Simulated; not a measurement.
# Si: a frozen normal mode, part 2 of 2

The task, for Si: trace the energy along mode 4.

DFT r2SCAN, scalar-relativistic, plane waves, PAW. Earlier steps stand in the parts before.

## Step 10: Point x = 0.075 Å

Input file input.yaml:

```yaml
crystal:
  lattice:
    - [-1.6588457136, -1.6588457136, 1.276336932]
    - [-1.6588457136, 1.6588457136, 1.276336932]
    - [-3.3176914272, 0.0, -2.5526738641]
  atoms:
    - { symbol: Si, position: [0.5159377099, 0.5159377099, 0.5050628639] }
    - { symbol: Si, position: [-0.0159377099, -0.0159377099, -0.0050628639] }
basis:
  ecutwfc: 500
kpoints:
  mp_grid: { grid: [24, 24, 16] }
hamiltonian:
  xc: r2scan
scf:
  occupations: { method: gaussian, width: 0.15 }
output:
  forces: true
  stress: true
  eigenvalues: true
  write_density: true
  write_potential: true
  elf: true
  volumetric_format: npy
```

Command:

```sh
$ dft run input.yaml --threads 2 --pin off --max-ram 5120MiB --backend cpu --events-out ev --progress --plain --runs-dir out
```

The log of the run, shortened:

```text
Warning: RAYON_NUM_THREADS=2 ignored (pool sized by the plan → 2); use --threads N
[...]
Pseudopotentials: kind: paw
Pseudopotential: Si, paw, valence charge 4, recommended cutoff 500 eV (meta_gga), Si.paw
Functional definition: r2SCAN
[...]
Crystal: 2 atoms, lattice volume = 28.097 Å³
Basis set: ecut = 500 eV, 695 PW (Γ), exchange–correlation on 80×80×128 points (64 copies of the dense FFT grid, shifted against one another)
Bands: 8, of which v1, the nominal top of the filled ones, is band 4 counted from 1 (3 counted from 0)
Symmetry: 4 space group operations
Space group: C2/m (ITA 12), of the structure as read, at distance tolerance 3.0e-5 Å
k-points: 2414 of 9216
[...]
SCF iter   1: F=—  HF=-1276.773748 eV  |F-HF|=—  |Δ(HF+E_count)|=         —  Δρ=5.87e-3  dr2=9.03e-3  dr2_τ=9.92e-3  ethr=1.77e-3  ⟨swp⟩=5.1  Hψ=155059  notcnv=0
[...]
SCF iter   7: F=-1276.799838 eV  HF=-1276.799838 eV  |F-HF|=1.91e-8  |Δ(HF+E_count)|=   5.76e-7  Δρ=5.28e-6  dr2=7.25e-9  dr2_τ=6.71e-11  ethr=1.25e-9  ⟨swp⟩=10.5  Hψ=144580  notcnv=0
[...]
SCF converged after 7 iterations
Free energy (F): -1276.799838 eV
[...]
E sigma→0 (E₀):  -1276.795862 eV
Entropy (-TS):   -0.007952 eV (-3.976 meV/atom)
Fermi energy:    11.120614 eV
[...]
--- Forces (eV/Å), atoms counted from 1 ---
  atom   1  Si     0.04605813    -0.00000000    -0.01325170
  atom   2  Si    -0.04605813     0.00000000     0.01325170
[...]
--- Stress (GPa, compression-positive) ---
        0.007312       0.000000       0.101523
        0.000000       0.128351      -0.000000
        0.101523      -0.000000       0.949445
  P = ⅓ Tr σ = 0.3617 GPa (3.617 kbar)
--- Band table (eV; the first three rows and the last of 2414) ---
  k-point 0: bands = ["-4.4924", "4.3338", "5.1585", "16.1198", "17.4187", "17.8228", "20.4888", "20.8322"]
[...]
```

Wall time 39 s (2 threads of Arm Neoverse V2, shared host); peak memory 1 GiB.

The maps below are laid out on this run's own conventional cell (a, b, c = 4.186, 3.318, 4.186 Å).

Density in a lattice plane of the grid's cell (edges 4.19 and 4.19 Å, at 0.000 of the third edge), which holds Si.

Ten even steps from ' ' (0.04 e/Å³) to '@' (0.41 e/Å³):
```
..--**%%%%##++==--::::::::----==++##%%@@##++::..
++**%%%%##++==--::::::::----==++**##%%@@@@##++==
%%%%%%##++==--::::::::----==++++**%%@@@@@@@@%%%%
%%##**++==--::::::::--==++++**####%%@@@@@@@@@@%%
**++==----::::::----==++**##%%%%%%@@@@@@%%%%%%##
++==--::::::::--==++**##%%%%@@@@@@@@@@%%####**++
----::::::::--==++##%%%%%%##%%@@@@@@@@%%**++++==
--::::::::--==++##%%%%**++==++##@@@@%%##**++==--
::::::::--==++##%%%%**--....::++##@@%%##++==----
::::----==++**%%%%##==..    ..++##%%##**==------
------====++##%%%%##==..  ..--**%%%%**++==------
----====++**##%%@@##++==--==**##%%##++==--------
====++++****##%%@@%%%%######%%%%##++==--------==
++********####%%%%@@@@%%%%%%##**++==------====++
##%%%%%%##########%%%%%%####**++==------==++**##
%%%%@@@@%%%%####********++++====------==++**##%%
####%%%%@@%%##****++++======--------==++##%%%%##
--==++##@@%%##**++====------------==++##%%##**==
  ..==##%%%%##++====------------==++**%%%%**--..
  ..==##%%%%**++==----::::------==**##%%##++..  
```
Columns run along the first of these edges and rows up along the second, over one cell in 24 and 20 even steps from the bottom left corner. Atoms in the plane (fractional): Si at (0.52, 0.49), Si at (0.98, 0.01).

ELF in the same plane.

Ten even steps from '0' (0.13) to '9' (0.72):
```
434687631000001357875334
346876420000012467886433
677764200001234568898765
877531000023456778999888
764210001246778889998887
432000013577888899987765
210000246777656789886543
000002467864333468876421
000013678643553357875310
000125787534984357764210
001235787434653467642100
122345787532334576531001
334456777654556765311112
566666677777777653111234
777776667777776421112467
777777666666543211135677
545677765443321111356765
323578754322110013567543
643478753210000124676434
953578752100001246775348
```
Columns run along the first of these edges and rows up along the second, over one cell in 24 and 20 even steps from the bottom left corner. Atoms in the plane (fractional): Si at (0.52, 0.49), Si at (0.98, 0.01).

Both are smooth fields of the valence electrons: close to the nuclei they are not physical.

The highest ELF values outside the cores: 0.74 on the Si–Si line, 0.9 Å from Si.

## Step 11: At x = 0.025 Å

Input file input.yaml:

```yaml
crystal:
  lattice:
    - [-1.6588457136, -1.6588457136, 1.276336932]
    - [-1.6588457136, 1.6588457136, 1.276336932]
    - [-3.3176914272, 0.0, -2.5526738641]
  atoms:
    - { symbol: Si, position: [0.50531257, 0.50531257, 0.5016876213] }
    - { symbol: Si, position: [-0.00531257, -0.00531257, -0.0016876213] }
basis:
  ecutwfc: 500
kpoints:
  mp_grid: { grid: [24, 24, 16] }
hamiltonian:
  xc: r2scan
scf:
  occupations: { method: gaussian, width: 0.15 }
output:
  forces: true
  stress: true
  eigenvalues: true
```

Command:

```sh
$ dft run input.yaml --threads 2 --pin off --max-ram 5120MiB --backend cpu --events-out ev --progress --plain --runs-dir out
```

The log of the run, shortened:

```text
[...]
SCF converged after 7 iterations
Free energy (F): -1276.803103 eV
[...]
E sigma→0 (E₀):  -1276.799117 eV
Entropy (-TS):   -0.007973 eV (-3.987 meV/atom)
Fermi energy:    11.125302 eV
[...]
--- Forces (eV/Å), atoms counted from 1 ---
  atom   1  Si     0.01597165    -0.00000000    -0.00620848
  atom   2  Si    -0.01597165     0.00000000     0.00620848
[...]
--- Stress (GPa, compression-positive) ---
       -0.211582       0.000000      -0.161536
        0.000000      -0.028868      -0.000000
       -0.161536      -0.000000       0.617984
  P = ⅓ Tr σ = 0.1258 GPa (1.258 kbar)
--- Band table (eV; the first three rows and the last of 2414) ---
  k-point 0: bands = ["-4.4859", "4.3363", "5.1587", "16.1429", "17.4317", "17.8179", "20.4445", "20.9863"]
[...]
```

Run time: 29 s. Hardware: 2 threads of Arm Neoverse V2, shared host; peak memory 1 GiB.

## Step 12: The scan collected

The scan, with free energies counted from the undisturbed cell:

```
 x (Å)  ΔE (meV/cell)  force along the mode (eV/Å)  pressure (GPa)
-0.200           22.2                        0.174             2.0
-0.100            6.4                        0.124             0.6
 0.000            0.0                        0.000             0.1
 0.025            0.4                       -0.034             0.1
 0.050            1.7                       -0.066             0.2
 0.075            3.7                       -0.095             0.4
 0.125            9.8                       -0.146             0.9
 0.150           13.7                       -0.161             1.2
 0.175           17.9                       -0.171             1.6
```

Not run, since symmetry makes them alike: 0.200 repeats -0.200, -0.150 repeats 0.150, 0.100 repeats -0.100, -0.050 repeats 0.050. Energy, pressure and gap are the same there.

## Step 13: Outcome

The summary covers parts 1 to 2.

```
                                          quantity    value
                   harmonic wavenumber of the mode  82 cm⁻¹
the same from the force at an amplitude of 0.025 Å  82 cm⁻¹
```

The force at the smallest amplitude gives 82 cm⁻¹ against 82 cm⁻¹ from the phonon run, so the curve is close to a parabola there. No sampled point lies below the undisturbed cell.
